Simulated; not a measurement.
# Si3N4: field gradients as cell or settings change, part 4 of 4

More tests of how the quadrupolar parameters of Si3N4 respond to changes of cell, atoms or settings. The cell is an entry of the Crystallography Open Database (COD). Its positions were relaxed in an earlier run. Planned: z stretched by -1 %, ions relaxed; z stretched by +1 %, ions relaxed; z stretched by +2 %, ions relaxed; z stretched by +3 %, ions relaxed.

DFT, PBE, plane-wave PAW, default files, scalar-relativistic, frozen cores. The steps go on from the part before.

## 5. Z stretched by +3 %, ions relaxed

The input, input.yaml:

```yaml
crystal:
  lattice:
    - [-3.23735, 3.23735, 3.3344705]
    - [3.23735, -3.23735, 3.3344705]
    - [3.23735, 3.23735, -3.3344705]
  atoms:
    - { symbol: Si, position: [0.25, 0.125, 0.875] }
    - { symbol: Si, position: [0.875, 0.25, 0.125] }
    - { symbol: Si, position: [0.75, 0.375, 0.625] }
    - { symbol: Si, position: [0.625, 0.75, 0.375] }
    - { symbol: Si, position: [0.125, 0.875, 0.25] }
    - { symbol: Si, position: [0.375, 0.625, 0.75] }
    - { symbol: "N", position: [0.5628, 0.5628, 0.5628] }
    - { symbol: "N", position: [0.4372, 0.5, 0.0] }
    - { symbol: "N", position: [0.5, 0.0, 0.9372] }
    - { symbol: "N", position: [0.0, 0.4372, 0.5] }
    - { symbol: "N", position: [0.9372, 0.5, 0.0] }
    - { symbol: "N", position: [0.0628, 0.0628, 0.0628] }
    - { symbol: "N", position: [0.0, 0.9372, 0.5] }
    - { symbol: "N", position: [0.5, 0.0, 0.4372] }
kpoints:
  mp_grid: { grid: [6, 6, 6] }
scf:
  occupations: { method: fermi_dirac, width: 0.02 }
hamiltonian:
  xc: pbe
  pseudopotentials: { kind: paw, frozen_core: stored }
output:
  forces: true
  stress: true
  populations: true
  efg: { quadrupole_moments_barn: { "N": 0.02044 } }
relax:
  f_tol: 0.02
  max_steps: 60
```

Launch:

```
$ dft run input.yaml --threads 4 --pin off --max-ram 8192MiB --backend cpu --events-out ev --progress --plain --runs-dir out
```

What it wrote:

```text
Warning: output.stress: scf.convergence.dr2_threshold = 1e-7 eV (the SCF's general default) is looser than the 1.4e-9 eV advised for a printed stress (1e-10 eV for each atom of the cell: 14). What an SCF threshold leaves in a stress goes as its square root, and in the free energy as the threshold itself, and one threshold admits the most on a small cell: of the crystals measured, under no hybrid functional and no lock of the moments, on runs that ended without the residual-converged pass, on stresses that held no estimate of that error, the worst erred by over 100 MPa in a component at 1e-7 eV an atom and by under 5 at 1e-10. Every solve of this run answers to scf.convergence.dr2_threshold, and the tensor of one is reported: a single SCF on the reported geometry and on this run's grids (its basis.xc_grid and basis.ecutrho_ratio typed), with scf.convergence.dr2_threshold at 1.4e-9 eV or tighter, prints it and tightens no other solve. Else set scf.convergence.dr2_threshold to 1.4e-9 eV or tighter. The threshold is an SCF's pass mark: one that does not reach it within its budget of iterations ends unconverged, or closes short of it on a stop that the run arms, and scf.convergence.dr2_threshold's page says what that costs each kind of run
Warning: RAYON_NUM_THREADS=4 ignored (pool sized by the plan → 4); use --threads N
Engine: dft, x86_64-unknown-linux-gnu
Pseudopotentials: kind: paw
Pseudopotential: Si, paw, valence charge 4, recommended cutoff 420 eV (normal), Si.paw
Pseudopotential: N, paw, valence charge 5, recommended cutoff 420 eV (normal), N.paw
Functional definition: PBE
  parameter kappa = 0.804
  parameter beta = 0.06672455060314922
  exchange = pbe_x(kappa = kappa, mu = beta*pi^2/3)
  correlation = pbe_c(beta = beta)
Crystal: 14 atoms, lattice volume = 139.787 Å³
Basis set: ecut = 420 eV, 2723 PW (Γ), exchange–correlation on 80×80×80 points (8 copies of the dense FFT grid, shifted against one another)
Bands: 46, of which v1, the nominal top of the filled ones, is band 32 counted from 1 (31 counted from 0)
Symmetry: 8 space group operations
Space group: I-42d (ITA 122), of the structure as read, at distance tolerance 5.2e-5 Å
k-points: 30 of 216 (time reversal used)
Non-local potential: Si, projectors of the file, l = 0: 2, l = 1: 2, l = 2: 2
Non-local potential: N, projectors of the file, l = 0: 2, l = 1: 2, l = 2: 1
PAW form: soft (Blöchl's): semilocal exchange-correlation on the pseudo side does not see the compensation charge
PAW one-centre angular grid: Si, 110 points (default); XC on 64 Gauss nodes
PAW one-centre angular grid: N, 110 points (default); XC on 64 Gauss nodes
Initial density: superposition of atomic densities (neutral atoms: chi_scale 0, normalization atom), corrected by the library's trained network
Initial wavefunctions: pseudopotential atomic-orbital guess
Functional: x = pbe(κ = 0.804, μ = 0.2195149727645171), c = pbe(β = 0.06672455060314922)
SCF iter   1: F=—  HF=-6900.293116 eV  |F-HF|=—  |Δ(HF+E_count)|=         —  Δρ=2.40e-3  dr2=4.20e-3  ethr=1.77e-3  ⟨swp⟩=6.3  Hψ=6496  notcnv=0  defer=52
preconditioner: auto → Resta (q_TF=auto, 2.395 Å⁻¹)  ε∞=4.3  [insulator: Δε(μ)=3.909 eV  Ē_g=13.815 eV  σ=0.020 eV  W_gap=1.00  n_scr=42 (ndim 8)  ℏωp=25.1 eV  f_vac=0.000  D(μ)=0.00/eV (n_scr^D=0)  ε∞_Penn≈4.3]
SCF iter   2: F=—  HF=-6900.295569 eV  |F-HF|=—  |Δ(HF+E_count)|=   2.45e-3  Δρ=1.28e-3  dr2=8.81e-4  ethr=6.56e-6  ⟨swp⟩=2.0  Hψ=2508  notcnv=0  defer=214
SCF iter   3: F=—  HF=-6900.296097 eV  |F-HF|=—  |Δ(HF+E_count)|=   5.28e-4  Δρ=2.98e-4  dr2=5.93e-5  ethr=1.38e-6  ⟨swp⟩=2.0  Hψ=2116  notcnv=0  defer=214
iter 4 did not close the SCF: its close was put off for the readings that it lacked (scf_convergence_deferred on its scf_iter line)
SCF iter   4: F=-6900.296138 eV  HF=-6900.296137 eV  |F-HF|=1.01e-6  |Δ(HF+E_count)|=   4.02e-5  Δρ=5.10e-5  dr2=1.51e-6  ethr=9.27e-8  ⟨swp⟩=2.0  Hψ=1993  notcnv=0  defer=214
iter 5 did not close the SCF: its close was put off for the readings that it lacked (scf_convergence_deferred on its scf_iter line)
SCF iter   5: F=-6900.296138 eV  HF=-6900.296138 eV  |F-HF|=4.84e-8  |Δ(HF+E_count)|=   1.17e-6  Δρ=1.12e-5  dr2=1.11e-7  ethr=2.36e-9  ⟨swp⟩=2.0  Hψ=2057  notcnv=0  defer=214
SCF iter   6: F=-6900.296138 eV  HF=-6900.296138 eV  |F-HF|=4.91e-9  |Δ(HF+E_count)|=   1.03e-8  Δρ=2.23e-6  dr2=4.31e-9  ethr=1.73e-10  ⟨swp⟩=1.0  Hψ=3485  notcnv=0
SCF 1 converged in 6 iterations: F = -6900.296138 eV  dr2 = 4.31e-9
relax step   1: F+E_penalty+E_count = -6900.29613828 eV  Δ(F+E_penalty+E_count) = +0.000e0 eV  max|allowed force component| = 4.293e-1 eV/Å  Δτ_max = 0.0000 Å  (6 SCF iters, dr2 threshold 1.00e-5 eV, accepted)
Initial density: handed on by an earlier stage of this run
Initial wavefunctions: those handed on with the density
iter 1 solved again at ethr=2.50e-6 eV; its pass at ethr=3.10e-3 eV (dr2=1.60e-3 eV) is discarded
SCF iter   1: F=—  HF=-6900.308568 eV  |F-HF|=—  |Δ(HF+E_count)|=         —  Δρ=1.10e-3  dr2=1.77e-3  ethr=2.50e-6  ⟨swp⟩=2.6  Hψ=3981  notcnv=0  defer=222
preconditioner: auto → Resta (q_TF=auto, 2.395 Å⁻¹)  ε∞=4.3  [insulator: Δε(μ)=3.936 eV  Ē_g=13.825 eV  σ=0.020 eV  W_gap=1.00  n_scr=42 (ndim 8)  ℏωp=25.1 eV  f_vac=0.000  D(μ)=0.00/eV (n_scr^D=0)  ε∞_Penn≈4.3]
SCF iter   2: F=—  HF=-6900.308119 eV  |F-HF|=—  |Δ(HF+E_count)|=   4.49e-4  Δρ=5.40e-4  dr2=4.07e-4  ethr=2.50e-6  ⟨swp⟩=2.0  Hψ=1924  notcnv=0  defer=222
SCF iter   3: F=—  HF=-6900.307969 eV  |F-HF|=—  |Δ(HF+E_count)|=   1.50e-4  Δρ=6.82e-5  dr2=3.59e-6  ethr=6.35e-7  ⟨swp⟩=2.0  Hψ=1904  notcnv=0  defer=222
SCF iter   4: F=-6900.307969 eV  HF=-6900.307969 eV  |F-HF|=1.71e-8  |Δ(HF+E_count)|=   8.53e-8  Δρ=7.60e-6  dr2=7.58e-8  ethr=5.62e-9  ⟨swp⟩=3.3  Hψ=3440  notcnv=0
SCF 2 converged in 4 iterations: F = -6900.307969 eV  dr2 = 7.58e-8
relax step   2: F+E_penalty+E_count = -6900.30796902 eV  Δ(F+E_penalty+E_count) = -1.183e-2 eV  max|allowed force component| = 3.288e-1 eV/Å  Δτ_max = 0.0048 Å  (4 SCF iters, dr2 threshold 1.15e-5 eV, accepted)
SCF iter   1: F=—  HF=-6900.319781 eV  |F-HF|=—  |Δ(HF+E_count)|=         —  Δρ=2.24e-3  dr2=5.56e-3  ethr=2.06e-4  ⟨swp⟩=3.0  Hψ=3569  notcnv=0  defer=224
preconditioner: auto → Resta (q_TF=auto, 2.395 Å⁻¹)  ε∞=4.3  [insulator: Δε(μ)=3.909 eV  Ē_g=13.824 eV  σ=0.020 eV  W_gap=1.00  n_scr=42 (ndim 8)  ℏωp=25.1 eV  f_vac=0.000  D(μ)=0.00/eV (n_scr^D=0)  ε∞_Penn≈4.3]
SCF iter   2: F=—  HF=-6900.318344 eV  |F-HF|=—  |Δ(HF+E_count)|=   1.44e-3  Δρ=1.07e-3  dr2=1.13e-3  ethr=8.68e-6  ⟨swp⟩=2.0  Hψ=2452  notcnv=0  defer=224
SCF iter   3: F=—  HF=-6900.318049 eV  |F-HF|=—  |Δ(HF+E_count)|=   2.95e-4  Δρ=1.45e-4  dr2=2.10e-5  ethr=1.76e-6  ⟨swp⟩=2.1  Hψ=1883  notcnv=0  defer=224
SCF iter   4: F=-6900.318053 eV  HF=-6900.318054 eV  |F-HF|=3.66e-7  |Δ(HF+E_count)|=   4.43e-6  Δρ=3.06e-5  dr2=1.47e-6  ethr=1.06e-8  ⟨swp⟩=4.0  Hψ=4380  notcnv=0
SCF 3 converged in 4 iterations: F = -6900.318053 eV  dr2 = 1.47e-6
relax step   3: F+E_penalty+E_count = -6900.31805331 eV  Δ(F+E_penalty+E_count) = -1.008e-2 eV  max|allowed force component| = 1.103e-1 eV/Å  Δτ_max = 0.0178 Å  (4 SCF iters, dr2 threshold 6.76e-6 eV, accepted)
SCF iter   1: F=—  HF=-6900.319987 eV  |F-HF|=—  |Δ(HF+E_count)|=         —  Δρ=8.47e-4  dr2=6.97e-4  ethr=2.18e-5  ⟨swp⟩=3.0  Hψ=3239  notcnv=0  defer=224
preconditioner: auto → Resta (q_TF=auto, 2.395 Å⁻¹)  ε∞=4.3  [insulator: Δε(μ)=3.932 eV  Ē_g=13.825 eV  σ=0.020 eV  W_gap=1.00  n_scr=42 (ndim 8)  ℏωp=25.1 eV  f_vac=0.000  D(μ)=0.00/eV (n_scr^D=0)  ε∞_Penn≈4.3]
SCF iter   2: F=—  HF=-6900.319974 eV  |F-HF|=—  |Δ(HF+E_count)|=   1.26e-5  Δρ=4.64e-4  dr2=1.93e-4  ethr=1.09e-6  ⟨swp⟩=1.0  Hψ=1620  notcnv=0  defer=224
SCF iter   3: F=—  HF=-6900.319951 eV  |F-HF|=—  |Δ(HF+E_count)|=   2.35e-5  Δρ=5.33e-5  dr2=2.99e-6  ethr=3.01e-7  ⟨swp⟩=2.8  Hψ=2395  notcnv=0  defer=224
SCF iter   4: F=-6900.319951 eV  HF=-6900.319951 eV  |F-HF|=1.91e-7  |Δ(HF+E_count)|=   4.81e-7  Δρ=2.03e-5  dr2=4.73e-7  ethr=2.14e-9  ⟨swp⟩=4.0  Hψ=4337  notcnv=0
SCF 4 converged in 4 iterations: F = -6900.319951 eV  dr2 = 4.73e-7
relax step   4: F+E_penalty+E_count = -6900.31995097 eV  Δ(F+E_penalty+E_count) = -1.898e-3 eV  max|allowed force component| = 1.513e-2 eV/Å  Δτ_max = 0.0080 Å  (4 SCF iters, dr2 threshold 1.37e-6 eV, accepted)
iter 1 solved again at ethr=7.19e-10 eV; its pass at ethr=3.10e-3 eV (dr2=4.60e-7 eV) is discarded
SCF iter   1: F=—  HF=-6900.319865 eV  |F-HF|=—  |Δ(HF+E_count)|=         —  Δρ=1.99e-5  dr2=4.56e-7  ethr=7.19e-10  ⟨swp⟩=1.0  Hψ=3480  notcnv=0  defer=224
preconditioner: auto → Resta (q_TF=auto, 2.395 Å⁻¹)  ε∞=4.3  [insulator: Δε(μ)=3.933 eV  Ē_g=13.824 eV  σ=0.020 eV  W_gap=1.00  n_scr=42 (ndim 8)  ℏωp=25.1 eV  f_vac=0.000  D(μ)=0.00/eV (n_scr^D=0)  ε∞_Penn≈4.3]
SCF iter   2: F=-6900.319951 eV  HF=-6900.319951 eV  |F-HF|=2.58e-8  |Δ(HF+E_count)|=   8.65e-5  Δρ=7.58e-6  dr2=7.60e-8  ethr=1.56e-10  ⟨swp⟩=3.0  Hψ=4905  notcnv=0
SCF 5 converged in 2 iterations: F = -6900.319951 eV  dr2 = 7.60e-8
relax step   5: F+E_penalty+E_count = -6900.31995114 eV  Δ(F+E_penalty+E_count) = -1.699e-7 eV  max|allowed force component| = 1.511e-2 eV/Å  Δτ_max = 0.0000 Å  (2 SCF iters, accepted)
NSCF: frozen V_eff on 30 k-points
the band table was solved once a step of the walk had ended and its energy, with any forces and stress, was formed, with the checks that follow a solve (7677 applications of the Hamiltonian). They found nothing against the state; the energy, forces and stress were not computed again (output.eigenvalues in the input reference)
SCF converged after 2 iterations
Free energy (F): -6900.319951 eV
Harris-Foulkes:  -6900.319951 eV  (|F-HF|=2.58e-8)
Internal energy: -6900.319951 eV  (E = F + TS)
E sigma→0 (E₀):  -6900.319951 eV
Fermi energy:    10.947411 eV
--- Per-component energies (eV) ---
  E_band       = 120.340697
  E_kinetic    = 1337.790397
  E_local      = -1776.210267  (includes V_loc(G=0)·N_el)
  E_nonlocal   = 505.515127
  E_hartree    = 566.174486
  E_xc         = -823.071060
  E_vxc        = -907.219183  (∫ρ·V_xc dr)
  E_paw        = -4098.374953  (= ΣΔE_a)
  E_vpaw       = -171.887116  (= ΣTr[D̂ρ^β])
  E_aug_tail   = 0.000846  (compensation charges beyond the density's cutoff)
  E_ewald      = -2612.144527
  E_smearing   = -0.000000  (= −TS)
  E_closure    = -0.000000  (closes the sum)
  Σ components = -6900.319951   (vs F -6900.319951, Δ=0.00e0)
--- Forces (eV/Å), atoms counted from 1 ---
  atom   1  Si    -0.00244440     0.00000000     0.00000000
  atom   2  Si     0.00000000     0.00244440    -0.00000000
  atom   3  Si     0.00244440     0.00000000    -0.00000000
  atom   4  Si     0.00000000    -0.00244440     0.00000000
  atom   5  Si    -0.00000000    -0.00000000    -0.00000000
  atom   6  Si    -0.00000000    -0.00000000     0.00000000
  atom   7  N     -0.01098208    -0.00203055     0.01511302
  atom   8  N     -0.00203055     0.01098208    -0.01511302
  atom   9  N      0.01098208     0.00203055     0.01511302
  atom  10  N      0.00203055    -0.01098208    -0.01511302
  atom  11  N     -0.01098208     0.00203055    -0.01511302
  atom  12  N     -0.00203055    -0.01098208     0.01511302
  atom  13  N      0.01098208    -0.00203055    -0.01511302
  atom  14  N      0.00203055     0.01098208     0.01511302
  max |Σ_I F_I| component: 2.71e-16 eV/Å
--- Stress (GPa, compression-positive) ---
       -3.669372       0.000000       0.000000
        0.000000      -3.669372      -0.000000
        0.000000      -0.000000      -9.141168
  P = ⅓ Tr σ = -5.4933 GPa (-54.933 kbar)
--- PAW observables at the nuclei: V_zz in 10²¹ V/m², potentials from the cell's mean, atoms counted from 1 ---
  atom   1  Si V_zz =    +0.095990   η = 0.9927   by run symmetry: allowed
            electrostatic potential = -1360.282815 V   contact ρ = none
  atom   2  Si V_zz =    +0.095990   η = 0.9927   by run symmetry: allowed
            electrostatic potential = -1360.282815 V   contact ρ = none
  atom   3  Si V_zz =    +0.095990   η = 0.9927   by run symmetry: allowed
            electrostatic potential = -1360.282815 V   contact ρ = none
  atom   4  Si V_zz =    +0.095990   η = 0.9927   by run symmetry: allowed
            electrostatic potential = -1360.282815 V   contact ρ = none
  atom   5  Si V_zz =    -0.561772   η = 0.0000   by run symmetry: allowed
            electrostatic potential = -1360.227188 V   contact ρ = none
  atom   6  Si V_zz =    -0.561772   η = 0.0000   by run symmetry: allowed
            electrostatic potential = -1360.227188 V   contact ρ = none
  atom   7  N  V_zz =    -6.233215   η = 0.0756   by run symmetry: allowed   C_q = -3.0807 MHz
            electrostatic potential = -516.735770 V   contact ρ = none
  atom   8  N  V_zz =    -6.233215   η = 0.0756   by run symmetry: allowed   C_q = -3.0807 MHz
            electrostatic potential = -516.735770 V   contact ρ = none
  atom   9  N  V_zz =    -6.233215   η = 0.0756   by run symmetry: allowed   C_q = -3.0807 MHz
            electrostatic potential = -516.735770 V   contact ρ = none
  atom  10  N  V_zz =    -6.233215   η = 0.0756   by run symmetry: allowed   C_q = -3.0807 MHz
            electrostatic potential = -516.735770 V   contact ρ = none
  atom  11  N  V_zz =    -6.233215   η = 0.0756   by run symmetry: allowed   C_q = -3.0807 MHz
            electrostatic potential = -516.735770 V   contact ρ = none
  atom  12  N  V_zz =    -6.233215   η = 0.0756   by run symmetry: allowed   C_q = -3.0807 MHz
            electrostatic potential = -516.735770 V   contact ρ = none
  atom  13  N  V_zz =    -6.233215   η = 0.0756   by run symmetry: allowed   C_q = -3.0807 MHz
            electrostatic potential = -516.735770 V   contact ρ = none
  atom  14  N  V_zz =    -6.233215   η = 0.0756   by run symmetry: allowed   C_q = -3.0807 MHz
            electrostatic potential = -516.735770 V   contact ρ = none
--- Band table (eV; the first three rows and the last of 30) ---
  k-point 0: bands = ["-8.9951", "-6.2513", "-6.2207", "-6.2207", "-5.7469", "-5.6955", "-5.6955", "-5.1100", "-0.7505", "-0.6379", "0.4263", "0.4359", "0.4359", "3.2456", "3.5123", "3.5123", "3.9024", "4.8813", "4.9862", "5.0093", "5.0093", "5.0191", "6.0109", "6.1180", "6.1180", "7.0699", "7.0699", "7.1259", "8.7672", "8.8151", "8.8151", "8.8904", "13.2194", "13.4058", "13.4058", "13.4790", "13.4981", "13.6772", "14.7293", "14.7293", "14.7431", "16.4252", "16.6672", "16.6672", "17.2363", "17.5526"]
  k-point 1: bands = ["-8.8605", "-6.4341", "-6.3399", "-6.3052", "-5.7930", "-5.7350", "-5.6367", "-5.0899", "-0.5377", "-0.3599", "0.5559", "0.6245", "0.7134", "3.1202", "3.3381", "3.3555", "4.1975", "4.6418", "4.6905", "4.8567", "4.9885", "5.1910", "5.7172", "5.8835", "6.0570", "7.0417", "7.0713", "7.1048", "8.4480", "8.6292", "8.8317", "8.8433", "12.9982", "13.1642", "13.5919", "13.6958", "13.9536", "14.3904", "15.1402", "15.1822", "15.2864", "16.5394", "16.6541", "16.8151", "17.5993", "17.6435"]
  k-point 2: bands = ["-8.4669", "-7.0995", "-6.4631", "-6.4410", "-5.8364", "-5.7793", "-5.4508", "-5.1163", "-0.0033", "0.1061", "0.8412", "0.9596", "1.5898", "2.6365", "3.2744", "3.4685", "3.8042", "4.1676", "4.3900", "4.4563", "4.7387", "5.2386", "5.4532", "5.7324", "5.9759", "6.8456", "6.8801", "7.3168", "7.6514", "8.1674", "8.8991", "8.9089", "13.3333", "13.4007", "14.0383", "14.4482", "14.7233", "15.0559", "15.6650", "15.8549", "16.1377", "16.5240", "16.9508", "17.1133", "17.5931", "17.9420"]
  k-point 29: bands = ["-6.9523", "-6.9523", "-6.8410", "-6.8410", "-6.8390", "-6.8390", "-5.2030", "-5.2030", "1.8038", "1.8038", "1.8841", "1.8841", "1.8930", "1.8930", "3.4502", "3.4502", "3.6024", "3.6024", "3.6080", "3.6080", "4.5549", "4.5549", "4.7789", "4.7789", "7.0332", "7.0332", "7.1276", "7.1276", "7.2053", "7.2053", "7.8044", "7.8044", "14.1974", "14.1974", "14.2599", "14.2599", "14.3316", "14.3316", "16.9920", "16.9920", "17.2642", "17.2642", "17.2787", "17.2787", "18.0469", "18.0469"]
--- Relaxed structure (5 steps of the walk, 5 accepted, 0 SCFs on fresh bases) ---
  F+E_penalty+E_count = -6900.31995114 eV   max|allowed force component| = 1.511e-2 eV/Å
  atoms:
    - { symbol: Si, position: [0.24999999999999997, 0.12671042013503067, 0.8767104201350306] }
    - { symbol: Si, position: [0.8732895798649694, 0.24999999999999994, 0.12328957986496925] }
    - { symbol: Si, position: [0.75, 0.37328957986496936, 0.6232895798649694] }
    - { symbol: Si, position: [0.6267104201350305, 0.75, 0.3767104201350306] }
    - { symbol: Si, position: [0.125, 0.875, 0.24999999999999994] }
    - { symbol: Si, position: [0.37500000000000006, 0.625, 0.75] }
    - { symbol: N, position: [0.5638631610261042, 0.5650601643973157, 0.5632321017003203] }
    - { symbol: N, position: [0.43493983560268434, 0.49817193730300474, -0.0011970033712113623] }
    - { symbol: N, position: [0.5018280626969951, 0.000631059325783917, 0.9367678982996794] }
    - { symbol: N, position: [-0.0006310593257839239, 0.4361368389738956, 0.5011970033712113] }
    - { symbol: N, position: [0.9361368389738957, 0.4993689406742161, 0.0011970033712113415] }
    - { symbol: N, position: [0.06506016439731568, 0.06386316102610433, 0.0632321017003204] }
    - { symbol: N, position: [-0.0018280626969952585, 0.9349398356026842, 0.4988029966287886] }
    - { symbol: N, position: [0.5006310593257838, 0.0018280626969952862, 0.4367678982996795] }
--- Löwdin populations: 14 sites ---
  site symbol       q [e]
     0     Si      2.6037
     1     Si      2.6037
     2     Si      2.6037
     3     Si      2.6037
     4     Si      2.6067
     5     Si      2.6067
     6      N      5.9376
     7      N      5.9376
     8      N      5.9376
     9      N      5.9376
    10      N      5.9376
    11      N      5.9376
    12      N      5.9376
    13      N      5.9376
  spilling = 0.013607 (of n_electrons = 64.000000)
```

It took 14 s on 4 threads of Intel Xeon Platinum 8488C (Sapphire Rapids), shared host; peak memory 0.62 GiB.

Relaxation path:

| step | energy change (eV) | largest force component (eV/Å) |
| --- | --- | --- |
| 1 | 0.0000 | 0.429 |
| 2 | -0.0118 | 0.329 |
| 3 | -0.0219 | 0.110 |
| 4 | -0.0238 | 0.015 |
| 5 | -0.0238 | 0.015 |

Atom 13 and its like (N) moved farthest, 0.011 Å; the mean move was 0.010 Å.

At the end: gap on the mesh 3.93 eV, largest force 0.019 eV/Å, pressure -5.5 GPa.

Against step 2 (V_zz in 10²¹ V/m²):

| site | atoms | V_zz, step 2 | V_zz, step 5 | η, step 2 | η, step 5 |
| --- | --- | --- | --- | --- | --- |
| Si1 | 1, 2, 3, … | -0.094 | 0.096 | 0.25 | 0.99 |
| Si5 | 5, 6 | 0.16 | -0.56 | 0.00 | 0.00 |
| N | 7, 8, 9, … | -5.90 | -6.23 | 0.03 | 0.08 |

The sizes of the gradients above 0.15 moved by over a factor of two at Si5 (0.16 to -0.56), with a change of sign at Si5. With rigid cores the core electrons don't respond to the crystal's field.

## 6. From gradients to spectra (values of step 5)

These are for the changed cell of step 5 (z stretched by +3 %, ions relaxed; gap on the mesh 3.93 eV, largest force 0.019 eV/Å, pressure -5.5 GPa).

¹⁴N (I = 1, Q = 20.44 mb) in zero field: pure quadrupole lines, for atoms at rest. Strengths are squared matrix elements for a powder, against the strongest line of the same site.

| site | count | line (MHz) | strength |
| --- | --- | --- | --- |
| N | 8 | 0.116 | 1.00 |
| N | 8 | 2.25 | 1.00 |
| N | 8 | 2.37 | 1.00 |

## 7. What came out

What follows sums up all 4 parts.

```
                                                 quantity                                                                      value
                                           state (step 1)        gap on the mesh 4.07 eV, largest force 0.021 eV/Å, pressure 1.9 GPa
                         V_zz by site, step 1 (10²¹ V/m²)                                                         Si -0.077, N -5.98
                              largest C_Q in size, step 1                                                         2.96 MHz, ¹⁴N at N
step 3 (z stretched by +1 %, ions relaxed) against step 2                  50 % at Si5 (0.16 to -0.24), with a change of sign at Si5
step 4 (z stretched by +2 %, ions relaxed) against step 2  over a factor of two at Si5 (0.16 to -0.43), with a change of sign at Si5
step 5 (z stretched by +3 %, ions relaxed) against step 2  over a factor of two at Si5 (0.16 to -0.56), with a change of sign at Si5
```

In words: Site N (3 Si at 1.75 Å) carries the largest gradient. For step 5: the highest ¹⁴N quadrupole line lies at 2.37 MHz, for nuclei at rest; thermal motion mostly lowers such lines a little.

The gaps are Kohn-Sham values of a semilocal functional, not quasiparticle or optical gaps. Such gaps usually fall short of the measured ones.
